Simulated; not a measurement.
# C₂H₄FNOSi: a spread of methods and bases

Aim: run C₂H₄FNOSi under a spread of inputs, and see what each costs and gives.

The runs use an electronic-structure code, Gaussian basis; the settings change from run to run.

## 1. The molecule

The structure was relaxed beforehand with PBE0-D4 in a triple-zeta def2 set.

SMILES `CO[SiH](F)C#N`, 10 atoms, charge 0, spin multiplicity 1.

Atoms are counted from 1 here; the program's logs count them from 0.

Bond lengths: C1–O2 1.418 Å, C1–H7 1.089 Å, C1–H8 1.094 Å, C1–H9 1.092 Å, O2–Si3 1.606 Å, Si3–F4 1.585 Å, Si3–C5 1.853 Å, Si3–H10 1.465 Å, C5–N6 1.151 Å. Angles: O2–C1–H7 107.8°, O2–C1–H8 111.2°, O2–C1–H9 110.4°, H7–C1–H8 109.0°, H7–C1–H9 109.1°, H8–C1–H9 109.3°, C1–O2–Si3 127.8°, O2–Si3–F4 112.8°, O2–Si3–C5 108.8°, O2–Si3–H10 109.2°, F4–Si3–C5 104.8°, F4–Si3–H10 109.8°, C5–Si3–H10 111.4°, Si3–C5–N6 177.6°.

## 2. RPBE/6-31++G**

Options: D4 dispersion.

Contents of in.yaml:

```yaml
crystal:
  periodic: [false, false, false]
  atoms:
    - {symbol: C, position_ang: [0.084232, -1.083189, -1.145845]}
    - {symbol: O, position_ang: [0.586712, -0.835974, 0.157184]}
    - {symbol: Si, position_ang: [0.081582, 0.261355, 1.215369]}
    - {symbol: F, position_ang: [-1.369165, -0.048255, 1.774460]}
    - {symbol: C, position_ang: [-0.080356, 1.892884, 0.352344]}
    - {symbol: N, position_ang: [-0.145765, 2.893706, -0.213161]}
    - {symbol: H, position_ang: [0.818180, -1.689659, -1.675349]}
    - {symbol: H, position_ang: [-0.067762, -0.148956, -1.694039]}
    - {symbol: H, position_ang: [-0.860421, -1.629014, -1.093014]}
    - {symbol: H, position_ang: [1.035861, 0.335804, 2.325052]}
basis:
  gaussian: {orbitals: "6-31++G**"}
hamiltonian: {xc: {name: RPBE}, dispersion: d4}
output: {forces: true}
```

Run with:

```
> dft run in.yaml --threads 4 --pin off --events-out ev --progress --plain --max-ram 10444MiB
```

The log of the run (excerpt; [...] marks lines left out):

```text
Functional definition: RPBE
  name "RPBE"
  cite "Hammer, Hansen & Nørskov, Phys. Rev. B 59, 7413 (1999) doi:10.1103/PhysRevB.59.7413"
  cite "Perdew, Burke & Ernzerhof, Phys. Rev. Lett. 77, 3865 (1996) doi:10.1103/PhysRevLett.77.3865"
[...]
1365 factors; their error is unknown
[...]
mean field -16271.55361829 eV, -597.9685662171 hartree, gradient 5.3e-5 eV, S^2 0.000000; 0 other end points of the search recorded, 0 dependent functions left out
[...]
reference -16271.55370235 eV, -597.9685693062 hartree; 27, 27 occupied and 115, 115 virtual orbitals, 1365 factors
Total energy: -16272.30033215 eV, -597.9960074453 hartree
Atom 0 at     0.084232    -1.083189    -1.145845 Å, force    -0.162023    -0.070028    -0.443452 eV/Å
Atom 1 at     0.586712    -0.835974     0.157184 Å, force     0.794674    -0.836350    -0.174086 eV/Å
Atom 2 at     0.081582     0.261355     1.215369 Å, force     0.954887     1.039843     0.318312 eV/Å
Atom 3 at    -1.369165    -0.048255     1.774460 Å, force    -1.639498    -0.349125     0.647880 eV/Å
Atom 4 at    -0.080356     1.892884     0.352344 Å, force     0.169632    -2.499878     1.428059 eV/Å
Atom 5 at    -0.145765     2.893706    -0.213161 Å, force    -0.185682     2.826225    -1.602521 eV/Å
Atom 6 at     0.818180    -1.689659    -1.675349 Å, force     0.247252    -0.212608    -0.191460 eV/Å
Atom 7 at    -0.067762    -0.148956    -1.694039 Å, force    -0.057199     0.299605    -0.199218 eV/Å
Atom 8 at    -0.860421    -1.629014    -1.093014 Å, force    -0.328629    -0.191408     0.008411 eV/Å
Atom 9 at     1.035861     0.335804     2.325052 Å, force     0.206586    -0.006275     0.208075 eV/Å
Dipole moment:     0.130453    -0.560926    -0.060424 e Å
```

Run time: 1.8 s. Hardware: 4 threads of Arm Neoverse V2, shared host.

Largest force 3.254 eV/Å, dipole 2.78 D.

## 3. r2SCAN0/aug-pcseg-2

This run has charge +1, multiplicity 2, restricted open-shell orbitals, finite nuclei.

in.yaml: that of step 2 with these lines changed.

```diff
@@ -14,4 +14,6 @@
 basis:
-  gaussian: {orbitals: "6-31++G**"}
-hamiltonian: {xc: {name: RPBE}, dispersion: d4}
+  gaussian: {orbitals: aug-pcseg-2, nuclear_model: gaussian}
+total_charge: 1
+magnetization: {spin_polarized: false, initial_magnetization: 1}
+hamiltonian: {xc: {name: r2SCAN0}}
 output: {forces: true}
```

Launched as before.

The log of the run (excerpt; [...] marks lines left out):

```text
Functional definition: r2SCAN0
  name "r2SCAN0"
  cite "Bursch, Neugebauer, Ehlert & Grimme, J. Chem. Phys. 156, 134105 (2022) doi:10.1063/5.0086040"
  cite "Furness, Kaplan, Ning, Perdew & Sun, J. Phys. Chem. Lett. 11, 8208 (2020) doi:10.1021/acs.jpclett.0c02405"
  cite "Furness, Kaplan, Ning, Perdew & Sun, J. Phys. Chem. Lett. 11, 9248 (2020) doi:10.1021/acs.jpclett.0c03077"
  parent r2scan
[...]
1566 factors; their error is unknown
[...]
mean field -16258.83389193 eV, -597.5011248950 hartree, gradient 5.0e-6 eV, S^2 0.750000; 9 other end points of the search recorded, 0 dependent functions left out
[...]
reference -16258.83390848 eV, -597.5011255031 hartree; 27, 26 occupied and 345, 346 virtual orbitals, 1566 factors
Total energy: -16258.83390848 eV, -597.5011255031 hartree
Atom 0 at     0.084232    -1.083189    -1.145845 Å, force     1.868320    -0.437194     0.110319 eV/Å
Atom 1 at     0.586712    -0.835974     0.157184 Å, force    -0.052347    -1.740997    -3.481776 eV/Å
Atom 2 at     0.081582     0.261355     1.215369 Å, force    -2.024539     3.064781     4.045212 eV/Å
Atom 3 at    -1.369165    -0.048255     1.774460 Å, force     1.125081    -0.238576    -0.908936 eV/Å
Atom 4 at    -0.080356     1.892884     0.352344 Å, force     0.402316    -1.002676    -0.127444 eV/Å
Atom 5 at    -0.145765     2.893706    -0.213161 Å, force    -0.067588     0.304937    -0.098922 eV/Å
Atom 6 at     0.818180    -1.689659    -1.675349 Å, force    -0.172647    -0.056348     0.291827 eV/Å
Atom 7 at    -0.067762    -0.148956    -1.694039 Å, force    -0.484743     0.256241     0.291927 eV/Å
Atom 8 at    -0.860421    -1.629014    -1.093014 Å, force    -0.563972     0.031815     0.241366 eV/Å
Atom 9 at     1.035861     0.335804     2.325052 Å, force    -0.029881    -0.181982    -0.363574 eV/Å
Dipole moment:     0.380146    -0.937515    -0.633205 e Å
```

Run time: 1.9 min. Hardware: 4 threads of Arm Neoverse V2, shared host; peak memory 2.4 GiB.

Largest force 5.464 eV/Å.

## 4. PBE0-DH/cc-pVDZ

Set apart from the defaults: atoms shaken by 0.15 Å, density fitting with def2-universal-jkfit, high accuracy.

Contents of in.yaml:

```yaml
crystal:
  periodic: [false, false, false]
  atoms:
    - {symbol: C, position_ang: [-0.057245, -0.727319, -1.221880]}
    - {symbol: O, position_ang: [0.792894, -0.903659, -0.098920]}
    - {symbol: Si, position_ang: [0.053733, 0.237321, 1.404119]}
    - {symbol: F, position_ang: [-1.529681, -0.405440, 1.713467]}
    - {symbol: C, position_ang: [-0.092512, 1.810706, 0.552867]}
    - {symbol: N, position_ang: [-0.356181, 2.756893, -0.298804]}
    - {symbol: H, position_ang: [0.644152, -1.873012, -1.766491]}
    - {symbol: H, position_ang: [-0.034995, -0.117650, -1.943340]}
    - {symbol: H, position_ang: [-0.813868, -1.844761, -1.198624]}
    - {symbol: H, position_ang: [1.353274, 0.460911, 2.192642]}
basis:
  gaussian: {orbitals: cc-pVDZ, fitting: {mean_field: def2-universal-jkfit}}
hamiltonian: {xc: {name: PBE0-DH}}
accuracy: high
```

Same command.

The log of the run (excerpt; [...] marks lines left out):

```text
Functional definition: PBE0-DH
  name "PBE0-DH"
  cite "Brémond & Adamo, J. Chem. Phys. 135, 024106 (2011) doi:10.1063/1.3604569"
  cite "Perdew, Burke & Ernzerhof, Phys. Rev. Lett. 77, 3865 (1996) doi:10.1103/PhysRevLett.77.3865"
[...]
581 factors; integrals over basis functions are off by at most 3.7e-1 eV
[...]
mean field -16247.84972292 eV, -597.0974641294 hartree, gradient 6.1e-8 eV, S^2 0.000000; 0 other end points of the search recorded, 0 dependent functions left out
10 core orbitals not correlated: weight in the atoms' cores, before any rotation towards them, 1.000 or more for the frozen orbitals, at most 0.000 for the correlated occupied ones
reference -16247.84972468 eV, -597.0974641938 hartree; 17, 17 occupied and 81, 81 virtual orbitals, 581 factors
second order -33.41868508 eV of doubles, -0.00000000 eV of singles
Total energy: -16252.02706031 eV, -597.2509784468 hartree
```

It took 3.1 s on 4 threads of Arm Neoverse V2, shared host.

## 5. MP2/def2-TZVPD

Set apart from the defaults: charge -1, multiplicity 2, a grid of angular degree 11.

Contents of in.yaml:

```yaml
crystal:
  periodic: [false, false, false]
  atoms:
    - {symbol: C, position_ang: [0.084232, -1.083189, -1.145845]}
    - {symbol: O, position_ang: [0.586712, -0.835974, 0.157184]}
    - {symbol: Si, position_ang: [0.081582, 0.261355, 1.215369]}
    - {symbol: F, position_ang: [-1.369165, -0.048255, 1.774460]}
    - {symbol: C, position_ang: [-0.080356, 1.892884, 0.352344]}
    - {symbol: N, position_ang: [-0.145765, 2.893706, -0.213161]}
    - {symbol: H, position_ang: [0.818180, -1.689659, -1.675349]}
    - {symbol: H, position_ang: [-0.067762, -0.148956, -1.694039]}
    - {symbol: H, position_ang: [-0.860421, -1.629014, -1.093014]}
    - {symbol: H, position_ang: [1.035861, 0.335804, 2.325052]}
basis:
  gaussian: {orbitals: def2-TZVPD, final_grid: {core_spheres: 5, valence_spheres: 4, degree: 11}}
total_charge: -1
magnetization: {spin_polarized: true, initial_magnetization: 1}
hamiltonian: {xc: {name: HF}}
correlation: {method: mp2}
output: {forces: true}
```

Same command.

The log of the run (excerpt; [...] marks lines left out):

```text
Functional definition: HF
  name "HF"
  cite "Fock, Z. Phys. 61, 126 (1930) doi:10.1007/BF01340294"
  parent pbe
[...]
1771 factors; integrals over basis functions are off by at most 8.3e-4 eV
[...]
a density is far from that of the atoms, so the factors are made again for it
1828 factors; integrals over basis functions are off by at most 8.1e-4 eV
[...]
mean field -16216.75215300 eV, -595.9546495133 hartree, gradient 3.0e-6 eV, S^2 0.751940; 15 other end points of the search recorded, 0 dependent functions left out
10 core orbitals not correlated: weight in the atoms' cores, before any rotation towards them, 1.000 or more for the frozen orbitals, at most 0.000 for the correlated occupied ones
reference -16216.75215300 eV, -595.9546495133 hartree; 18, 17 occupied and 242, 243 virtual orbitals, 1828 factors
second order -30.18755690 eV of doubles, -0.00000000 eV of singles
[...]
Atom 0 at     0.084232    -1.083189    -1.145845 Å, force    -0.121631     0.057130    -0.153310 eV/Å
Atom 1 at     0.586712    -0.835974     0.157184 Å, force     0.489132    -0.005170    -0.118386 eV/Å
Atom 2 at     0.081582     0.261355     1.215369 Å, force    -0.198214    -0.288725    -0.062266 eV/Å
Atom 3 at    -1.369165    -0.048255     1.774460 Å, force    -0.297127     0.123322     0.354764 eV/Å
Atom 4 at    -0.080356     1.892884     0.352344 Å, force     0.104046    -2.414201     1.302098 eV/Å
Atom 5 at    -0.145765     2.893706    -0.213161 Å, force    -0.038963     2.582807    -1.319428 eV/Å
Atom 6 at     0.818180    -1.689659    -1.675349 Å, force     0.132147    -0.089309    -0.007962 eV/Å
Atom 7 at    -0.067762    -0.148956    -1.694039 Å, force    -0.038108    -0.050223     0.015597 eV/Å
Atom 8 at    -0.860421    -1.629014    -1.093014 Å, force    -0.059541    -0.007301     0.014982 eV/Å
Atom 9 at     1.035861     0.335804     2.325052 Å, force     0.028259     0.091669    -0.026089 eV/Å
Dipole moment:     0.175384     0.620623    -0.203765 e Å
```

Wall time 2.1 min (4 threads of Arm Neoverse V2, shared host); peak memory 1.3 GiB.

Largest force 2.901 eV/Å, ⟨S²⟩ 0.752.

[end of part 1 of 2]
